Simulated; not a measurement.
# Zr3O (001): surface energy and levels, part 3 of 3

The task, for Zr3O: compute energy, relaxation and work function or band edges of the (001) face.

DFT PBE, scalar-relativistic, plane waves, PAW. Earlier steps stand in the parts before.

### Step 5. Relaxing the (001) slab

The COD entry's cell or inner coordinates are ideal or old and differ from later refinements, so a difference from it is no clean test against experiment.

input.yaml reads:

```yaml
crystal:
  lattice:
    - [5.6503126022, 0.0, 0.0]
    - [-2.8251563011, 4.8933142528, 0.0]
    - [0.0, 0.0, 28.0383795458]
  atoms:
    - { symbol: O, position: [0.3333333333, 0.6666666667, 0.2674904942] }
    - { symbol: Zr, position: [0.6606306426, 0.0, 0.3139923953] }
    - { symbol: Zr, position: [0.0, 0.6606306426, 0.3139923953] }
    - { symbol: Zr, position: [0.3393693574, 0.3393693574, 0.3139923953] }
    - { symbol: O, position: [0.6666666667, 0.3333333333, 0.3604942965] }
    - { symbol: Zr, position: [0.0, 0.3393693574, 0.4069961977] }
    - { symbol: Zr, position: [0.6606306426, 0.6606306426, 0.4069961977] }
    - { symbol: Zr, position: [0.3393693574, 0.0, 0.4069961977] }
    - { symbol: O, position: [0.3333333333, 0.6666666667, 0.4534980988] }
    - { symbol: Zr, position: [0.6606306426, 0.0, 0.5] }
    - { symbol: Zr, position: [0.0, 0.6606306426, 0.5] }
    - { symbol: Zr, position: [0.3393693574, 0.3393693574, 0.5] }
    - { symbol: O, position: [0.6666666667, 0.3333333333, 0.5465019012] }
    - { symbol: Zr, position: [0.0, 0.3393693574, 0.5930038023] }
    - { symbol: Zr, position: [0.6606306426, 0.6606306426, 0.5930038023] }
    - { symbol: Zr, position: [0.3393693574, 0.0, 0.5930038023] }
    - { symbol: O, position: [0.3333333333, 0.6666666667, 0.6395057035] }
    - { symbol: Zr, position: [0.6606306426, 0.0, 0.6860076047] }
    - { symbol: Zr, position: [0.0, 0.6606306426, 0.6860076047] }
    - { symbol: Zr, position: [0.3393693574, 0.3393693574, 0.6860076047] }
    - { symbol: O, position: [0.6666666667, 0.3333333333, 0.7325095058] }
basis:
  ecutwfc: 420
kpoints:
  mp_grid: { grid: [6, 6, 1] }
hamiltonian:
  xc: pbe
scf:
  occupations: { method: gaussian, width: 0.1 }
output:
  forces: true
  eigenvalues: true
  write_density: true
  write_potential: true
  elf: true
  volumetric_format: npy
relax:
  adjacent_minimum: "off"
  f_tol: 0.02
  max_steps: 60
efield:
  axis: 3
  dipole_correction: true
  ramp_width: 0.04
```

Run with:

```
$ dft run input.yaml --threads 2 --pin off --max-ram 5120MiB --backend cpu --events-out ev --progress --plain --runs-dir out
```

Output:

```text
Warning: RAYON_NUM_THREADS=2 ignored (pool sized by the plan → 2); use --threads N
Engine: dft, aarch64-unknown-linux-gnu
Pseudopotentials: kind: paw
Pseudopotential: O, paw, valence charge 6, recommended cutoff 420 eV (normal), O.paw
Pseudopotential: Zr, paw, valence charge 12, recommended cutoff 420 eV (normal), Zr.paw
Functional definition: PBE
  parameter kappa = 0.804
  parameter beta = 0.06672455060314922
  exchange = pbe_x(kappa = kappa, mu = beta*pi^2/3)
  correlation = pbe_c(beta = beta)
Crystal: 21 atoms, lattice volume = 775.226 Å³
Basis set: ecut = 420 eV, 15165 PW (Γ), exchange–correlation on 80×80×384 points (8 copies of the dense FFT grid, shifted against one another)
Bands: 130, of which v1, the nominal top of the filled ones, is band 108 counted from 1 (107 counted from 0)
Symmetry: 3 space group operations
k-points: 8 of 36 (time reversal used)
Non-local potential: O, projectors of the file, l = 0: 2, l = 1: 2, l = 2: 1
Non-local potential: Zr, projectors of the file, l = 0: 3, l = 1: 2, l = 2: 2, l = 3: 2
PAW form: soft (Blöchl's): semilocal exchange-correlation on the pseudo side does not see the compensation charge
PAW one-centre angular grid: O, 110 points (default); XC on 64 Gauss nodes
PAW one-centre angular grid: Zr, 590 points (default); XC on 64 Gauss nodes
Initial density: superposition of atomic densities (neutral atoms: chi_scale 0, normalization atom), corrected by the library's trained network
Initial wavefunctions: pseudopotential atomic-orbital guess
Functional: x = pbe(κ = 0.804, μ = 0.2195149727645171), c = pbe(β = 0.06672455060314922)
SCF iter   1: F=—  HF=-66174.071542 eV  |F-HF|=—  |Δ(HF+E_count)|=         —  Δρ=7.03e-3  dr2=1.58e0  ethr=1.77e-3  p=-0.000 e·Å  D=-1.09e-14 V/Å  ΔV_dip=0.00 eV  dr2_dipole=1.93e-6  V_vac-E_F(+/−)=4.23/4.23 eV  ⟨swp⟩=8.0  Hψ=4629  notcnv=0
efield: sawtooth ramp at fractional position 0.9800 (placed from the atoms, in the widest stretch of the axis that holds none; the zero of the levels goes with the place), width 0.0400; the density the first Hamiltonian is built on has a dipole p = -0.000 e·Å; the dipole correction subtracts the counter field D = -1.09e-14 V/Å, which shifts the + side's vacuum level by +0.00 eV against the − side's; the planar-averaged density in the ramp window peaks in size at 3.0e-5 e/Å³
preconditioner: auto → LDOS  [metal: Δε(μ)=0.021 eV  Ē_g=4.550 eV  σ=0.100 eV  W_gap=0.12  n_scr=108 (ndim 8)  ℏωp=12.2 eV  f_vac=0.473  D(μ)=16.75/eV (n_scr^D=94)  β→1.0]
SCF iter   2: F=—  HF=-66174.066284 eV  |F-HF|=—  |Δ(HF+E_count)|=   5.26e-3  Δρ=7.58e-3  dr2=6.14e-1  ethr=7.32e-4  p=-0.000 e·Å  D=-5.39e-6 V/Å  ΔV_dip=0.00 eV  dr2_dipole=6.78e-7  V_vac-E_F(+/−)=4.40/4.40 eV  ⟨swp⟩=2.0  Hψ=1677  notcnv=0  defer=78
SCF iter   3: F=—  HF=-66173.989085 eV  |F-HF|=—  |Δ(HF+E_count)|=   7.72e-2  Δρ=2.18e-3  dr2=3.25e-2  ethr=2.84e-4  p=-0.000 e·Å  D=-3.26e-6 V/Å  ΔV_dip=0.00 eV  dr2_dipole=3.18e-7  V_vac-E_F(+/−)=4.40/4.40 eV  ⟨swp⟩=2.0  Hψ=1430  notcnv=0  defer=78
SCF iter   4: F=—  HF=-66173.983930 eV  |F-HF|=—  |Δ(HF+E_count)|=   5.15e-3  Δρ=4.83e-4  dr2=2.04e-3  ethr=1.51e-5  p=-0.000 e·Å  D=-1.74e-6 V/Å  ΔV_dip=0.00 eV  dr2_dipole=9.64e-8  V_vac-E_F(+/−)=4.41/4.41 eV  ⟨swp⟩=2.2  Hψ=1516  notcnv=0  defer=65
SCF iter   5: F=—  HF=-66173.984891 eV  |F-HF|=—  |Δ(HF+E_count)|=   9.61e-4  Δρ=2.15e-4  dr2=4.26e-4  ethr=9.42e-7  p=-0.000 e·Å  D=-6.21e-7 V/Å  ΔV_dip=0.00 eV  dr2_dipole=8.14e-9  V_vac-E_F(+/−)=4.41/4.41 eV  ⟨swp⟩=2.8  Hψ=1421  notcnv=0  defer=65
SCF iter   6: F=—  HF=-66173.984947 eV  |F-HF|=—  |Δ(HF+E_count)|=   5.57e-5  Δρ=5.34e-5  dr2=6.25e-5  ethr=1.97e-7  p=-0.000 e·Å  D=-1.99e-7 V/Å  ΔV_dip=0.00 eV  dr2_dipole=1.89e-11  V_vac-E_F(+/−)=4.40/4.40 eV  ⟨swp⟩=2.0  Hψ=1330  notcnv=0  defer=65
SCF iter   7: F=-66173.984961 eV  HF=-66173.984960 eV  |F-HF|=7.17e-7  |Δ(HF+E_count)|=   1.37e-5  Δρ=1.79e-5  dr2=5.66e-6  ethr=4.63e-9  p=-0.000 e·Å  D=-5.47e-8 V/Å  ΔV_dip=0.00 eV  dr2_dipole=4.46e-11  V_vac-E_F(+/−)=4.40/4.40 eV  ⟨swp⟩=23.1  Hψ=11358  notcnv=0
SCF 1 converged in 7 iterations: F = -66173.984961 eV  dr2 = 5.66e-6
relax step   1: F+E_penalty+E_count = -66173.98496096 eV  Δ(F+E_penalty+E_count) = +0.000e0 eV  max|allowed force component| = 3.057e0 eV/Å  Δτ_max = 0.0000 Å  (7 SCF iters, dr2 threshold 1.00e-5 eV, accepted)
[... 12 lines left out ...]
relax step   2: F+E_penalty+E_count = -66175.14479605 eV  Δ(F+E_penalty+E_count) = -1.160e0 eV  max|allowed force component| = 8.530e-1 eV/Å  Δτ_max = 0.1947 Å  (6 SCF iters, dr2 threshold 1.00e-4 eV, accepted)
[... 10 lines left out ...]
relax step   3: F+E_penalty+E_count = -66175.21675184 eV  Δ(F+E_penalty+E_count) = -7.196e-2 eV  max|allowed force component| = 5.171e-1 eV/Å  Δτ_max = 0.1946 Å  (6 SCF iters, dr2 threshold 4.55e-5 eV, accepted)
[... 9 lines left out ...]
relax step   4: F+E_penalty+E_count = -66175.30285777 eV  Δ(F+E_penalty+E_count) = -8.611e-2 eV  max|allowed force component| = 7.506e-2 eV/Å  Δτ_max = 0.0700 Å  (6 SCF iters, dr2 threshold 2.08e-5 eV, accepted)
[... 11 lines left out ...]
relax step   5: F+E_penalty+E_count = -66175.31128688 eV  Δ(F+E_penalty+E_count) = -8.429e-3 eV  max|allowed force component| = 6.367e-2 eV/Å  Δτ_max = 0.0324 Å  (8 SCF iters, accepted)
[... 9 lines left out ...]
relax step   6: F+E_penalty+E_count = -66175.31180423 eV  Δ(F+E_penalty+E_count) = -5.173e-4 eV  max|allowed force component| = 3.908e-3 eV/Å  Δτ_max = 0.0060 Å  (6 SCF iters, accepted)
SCF converged after 6 iterations
Free energy (F): -66175.311804 eV
Harris-Foulkes:  -66175.311804 eV  (|F-HF|=4.07e-8)
Internal energy: -66175.230229 eV  (E = F + TS)
E sigma→0 (E₀):  -66175.271017 eV
Entropy (-TS):   -0.081575 eV (-3.885 meV/atom)
Fermi energy:    4.943803 eV
Dipole field:    D = 0.000000 V/Å  (p = 0.000002 e·Å, saw-weighted, corrected)
Work function:   Φ+ = 3.8905 eV   Φ− = 3.8906 eV
Levels:          The Fermi level and band energies are counted from a zero that moves with the ramp; work functions are not
--- Per-component energies (eV) ---
  E_band       = -3355.421499
  E_kinetic    = 6054.904363
  E_local      = -212577.219410  (includes V_loc(G=0)·N_el)
  E_nonlocal   = 1483.946090
  E_hartree    = 103266.476086
  E_xc         = -2870.257785
  E_vxc        = -3432.691939  (∫ρ·V_xc dr)
  E_paw        = -45256.913734  (= ΣΔE_a)
  E_vpaw       = -1417.310257  (= ΣTr[D̂ρ^β])
  E_aug_tail   = 0.014970  (compensation charges beyond the density's cutoff)
  E_efield     = 0.000000  (sawtooth field / dipole correction)
  E_vefield    = 0.000000  (∫n·V_field dr)
  E_ewald      = 83723.819191
  E_smearing   = -0.081575  (= −TS)
  E_closure    = -0.000000  (closes the sum)
  Σ components = -66175.311804   (vs F -66175.311804, Δ=0.00e0)
--- Forces (eV/Å), atoms counted from 1 ---
  atom   1  O     -0.00000000     0.00000000    -0.00157162
  atom   2  Zr     0.00063159     0.00017548     0.00305397
  atom   3  Zr    -0.00046777     0.00045924     0.00305397
  atom   4  Zr    -0.00016383    -0.00063472     0.00305397
  atom   5  O     -0.00000000     0.00000000     0.00265369
  atom   6  Zr    -0.00030930    -0.00068523    -0.00390801
  atom   7  Zr     0.00074807     0.00007475    -0.00390801
  atom   8  Zr    -0.00043877     0.00061048    -0.00390801
  atom   9  O     -0.00000000    -0.00000000    -0.00034088
  atom  10  Zr    -0.00092937    -0.00000007    -0.00000003
  atom  11  Zr     0.00046474    -0.00080482    -0.00000003
  atom  12  Zr     0.00046463     0.00080489    -0.00000003
  atom  13  O     -0.00000000     0.00000000     0.00034062
  atom  14  Zr     0.00074820    -0.00007479     0.00390809
  atom  15  Zr    -0.00030932     0.00068535     0.00390809
  atom  16  Zr    -0.00043887    -0.00061056     0.00390809
  atom  17  O     -0.00000000    -0.00000000    -0.00265370
  atom  18  Zr     0.00063162    -0.00017551    -0.00305390
  atom  19  Zr    -0.00016381     0.00063475    -0.00305390
  atom  20  Zr    -0.00046781    -0.00045924    -0.00305390
  atom  21  O     -0.00000000     0.00000000     0.00157177
  max |Σ_I F_I| component: 2.35e-7 eV/Å
--- Band table (eV; the first three rows and the last of 8) ---
  k-point 0: bands = ["-44.2000", "-44.1999", "-44.0962", "-44.0962", "-44.0962", "-44.0962", "-43.9381", "-43.8455", "-43.8244", "-43.8244", "-43.8219", "-43.7580", "-43.7580", "-43.7576", "-43.7576", "-23.0630", "-23.0242", "-22.7499", "-22.5516", "-22.4701", "-22.4701", "-22.4509", "-22.4509", "-22.4386", "-22.3266", "-22.3230", "-22.3066", "-22.3066", "-22.3037", "-22.2861", "-22.2861", "-22.2131", "-22.2131", "-22.1185", "-22.0844", "-22.0756", "-22.0408", "-22.0408", "-21.9806", "-21.9806", "-21.9145", "-21.8863", "-21.8863", "-21.8783", "-21.8783", "-21.8500", "-21.8293", "-21.8293", "-21.7908", "-21.7851", "-21.7851", "-21.6786", "-21.6786", "-21.6045", "-21.6045", "-21.6030", "-21.5222", "-21.5222", "-21.5111", "-21.5111", "-15.5983", "-15.4034", "-15.0730", "-14.8266", "-13.7778", "-13.7776", "-2.3494", "-2.3494", "-2.1924", "-2.0888", "-2.0888", "-2.0391", "-1.7614", "-1.6215", "-1.6215", "-1.4349", "-1.2158", "-1.2158", "-0.2678", "-0.2678", "-0.2635", "-0.2635", "-0.1887", "-0.1529", "0.6760", "1.3701", "2.2623", "2.9850", "3.4015", "3.4861", "3.5470", "3.5595", "3.5595", "3.7198", "3.7198", "3.7507", "3.7616", "4.0160", "4.0160", "4.3736", "4.3736", "4.7201", "4.7201", "4.7947", "4.8506", "4.8506", "4.9631", "5.0433", "5.0740", "5.1686", "5.1686", "5.3545", "5.3545", "5.4406", "5.4406", "5.4800", "5.5913", "5.6967", "5.6967", "6.0014", "6.0597", "6.3030", "6.3030", "6.6773", "6.6773", "7.0349", "7.0349", "7.2438", "7.2438", "7.3041"]
[... 3 lines left out ...]
--- Relaxed structure (6 steps of the walk, 6 accepted, 0 SCFs on fresh bases) ---
  F+E_penalty+E_count = -66175.31180423 eV   max|allowed force component| = 3.908e-3 eV/Å
  atoms:
    - { symbol: O, position: [0.3333333333333332, 0.6666666666666666, 0.28041360584651964] }
    - { symbol: Zr, position: [0.6530559244253694, -0.005943640713875722, 0.31574980659215746] }
    - { symbol: Zr, position: [0.005943640713875653, 0.6589995651392451, 0.31574980659215746] }
    - { symbol: Zr, position: [0.3410004348607548, 0.3469440755746305, 0.31574980659215746] }
    - { symbol: O, position: [0.6666666666666667, 0.33333333333333326, 0.361781857882364] }
    - { symbol: Zr, position: [0.0033639935275152077, 0.3430149607574825, 0.4060033888419411] }
    - { symbol: Zr, position: [0.6569850392425174, 0.6603490327700325, 0.4060033888419411] }
    - { symbol: Zr, position: [0.3396509672299673, -0.0033639935275152294, 0.4060033888419411] }
    - { symbol: O, position: [0.33333333333333326, 0.6666666666666666, 0.45298561734637277] }
    - { symbol: Zr, position: [0.6601739656776744, 5.970404112139443e-10, 0.5000000002375052] }
    - { symbol: Zr, position: [-5.970404726163281e-10, 0.660173965080634, 0.5000000002375052] }
    - { symbol: Zr, position: [0.33982603491936586, 0.3398260343223254, 0.5000000002375052] }
    - { symbol: O, position: [0.6666666666666667, 0.33333333333333326, 0.5470143848075623] }
    - { symbol: Zr, position: [-0.003363993295854434, 0.33965096784653154, 0.5939966106118018] }
    - { symbol: Zr, position: [0.6603490321534682, 0.6569850388576138, 0.5939966106118018] }
    - { symbol: Zr, position: [0.343014961142386, 0.0033639932958543705, 0.5939966106118018] }
    - { symbol: O, position: [0.33333333333333326, 0.6666666666666666, 0.6382181414621109] }
    - { symbol: Zr, position: [0.6589995669956226, 0.005943642518942603, 0.6842501930187613] }
    - { symbol: Zr, position: [-0.005943642518942693, 0.6530559244766799, 0.6842501930187613] }
    - { symbol: Zr, position: [0.3469440755233199, 0.34100043300437727, 0.6842501930187613] }
    - { symbol: O, position: [0.6666666666666667, 0.33333333333333326, 0.7195863947485682] }
```

Wall time 6.5 min (2 threads of Arm Neoverse V1, shared host); peak memory 1.6 GiB.

Relaxation path:

```csv
step,energy from step 1 (eV/cell),largest force component (eV/Å)
1,0.0000,3.0572
2,-1.1598,0.8530
3,-1.2318,0.5171
4,-1.3179,0.0751
5,-1.3263,0.0637
6,-1.3268,0.0039
```

Step 1 is the start.

Read from this run: work function 3.89 eV.

Plane-averaged electrostatic potential energy of an electron across the slab, counted from the Fermi level:

z (Å), V (eV) and a bar:
```
     2.04       3.89 ##############################
     2.63       3.89 ##############################
     2.92       3.89 ##############################
     3.50       3.89 ##############################
     4.09       3.89 ##############################
     4.38       3.89 ##############################
     4.97       3.88 ##############################
     5.55       3.87 ##############################
     5.84       3.84 ##############################
     6.43       3.67 ##############################
     7.01       2.89 #############################
     7.30       1.42 ###########################
     7.89      -4.40 ##################
     8.47     -14.24 #####
     8.76     -17.70 
     9.35     -11.23 #########
     9.93      -3.14 ####################
    10.22      -2.95 ####################
    10.81      -9.27 ############
    11.39     -17.63 
    11.68     -15.02 ####
    12.27      -4.19 ###################
    12.85      -2.58 #####################
    13.14      -4.25 ###################
    13.73     -15.12 ####
    14.31     -15.12 ####
    14.90      -4.25 ###################
    15.19      -2.58 #####################
    15.77      -4.19 ###################
    16.36     -15.02 ####
    16.65     -17.63 
    17.23      -9.27 ############
    17.82      -2.95 ####################
    18.11      -3.14 ####################
    18.69     -11.23 #########
    19.28     -17.70 
    19.57     -14.24 #####
    20.15      -4.40 ##################
    20.74       1.42 ###########################
    21.03       2.89 #############################
    21.61       3.67 ##############################
    22.20       3.84 ##############################
    22.49       3.87 ##############################
    23.07       3.88 ##############################
    23.66       3.89 ##############################
    23.95       3.89 ##############################
    24.53       3.89 ##############################
    25.12       3.89 ##############################
    25.41       3.89 ##############################
    25.99       3.89 ##############################
```

Density in a lattice plane of the grid's cell (edges 5.65 and 28.04 Å, at 0.333 of the third edge), which holds Zr and O.

Ten even steps from ' ' (0.00 e/Å³) to '@' (6.97 e/Å³):
```
            
            
            
            
            
    ++..--  
    ..      
++        ..
        @@  
  ..==..    
            
++..      ..
    ..  ##  
    ++      
            
            
            
            
            
            
```
Columns run along the first of these edges and rows up along the second, over one cell in 6 and 20 even steps from the bottom left corner. Atoms in the plane (fractional): Zr at (0.34, 0.32), O at (0.67, 0.36), Zr at (0.00, 0.41), Zr at (0.34, 0.50), O at (0.67, 0.55), Zr at (1.00, 0.59), Zr at (0.35, 0.68), O at (0.67, 0.72).

ELF in the same plane.

Ten even steps from '0' (0.00) to '9' (0.77):
```
000000
000000
000000
000000
120594
639494
615355
349226
233656
951622
213584
359145
625485
639553
100274
000000
000000
000000
000000
000000
```
Columns run along the first of these edges and rows up along the second, over one cell in 6 and 20 even steps from the bottom left corner. Atoms in the plane (fractional): Zr at (0.34, 0.32), O at (0.67, 0.36), Zr at (0.00, 0.41), Zr at (0.34, 0.50), O at (0.67, 0.55), Zr at (1.00, 0.59), Zr at (0.35, 0.68), O at (0.67, 0.72).

Both are smooth fields of the valence electrons: close to the nuclei they are not physical.

The highest ELF values outside the cores: 0.84 beside O, off the lines to its neighbours, 0.6 Å from O; 0.82 in the shell around O, 0.6 Å from O; 0.75 between the atoms, 1.9 Å from Zr.

### Step 6. Surface energy and levels of (001)

|  | as cut | relaxed |
| --- | --- | --- |
| work function | 4.40 eV | 3.89 eV |
| dipole along +c (e·Å/cell) | 0.000 | 0.000 |

Spacings of the planes, from the bottom up:

```csv
plane,atoms,"spacing to the next, as cut (Å)",relaxed (Å),change (%),rumpling (Å)
1,O,1.304,0.991,-24.0,0.000
2,Zr3,1.304,1.291,-1.0,0.000
3,O,1.304,1.240,-4.9,0.000
4,Zr3,1.304,1.317,+1.0,0.000
5,O,1.304,1.318,+1.1,0.000
6,Zr3,1.304,1.318,+1.1,0.000
7,O,1.304,1.317,+1.0,0.000
8,Zr3,1.304,1.240,-4.9,0.000
9,O,1.304,1.291,-1.0,0.000
10,Zr3,1.304,0.991,-24.0,0.000
11,O,,,,0.000
```

### Step 7. What came out

The summary covers parts 1 to 3.

| quantity | value |
| --- | --- |
| slab (001), cut with O on top | not stoichiometric |
| work function, (001), cut with O on top | 3.89 eV |

The outermost spacing at the top of (001) contracts by 24.0 %, and relaxation gains 0.385 J/m² a face. The slab's composition (Zr5O2) differs from the bulk's, so its surface energy depends on the chemical potentials and is not given.
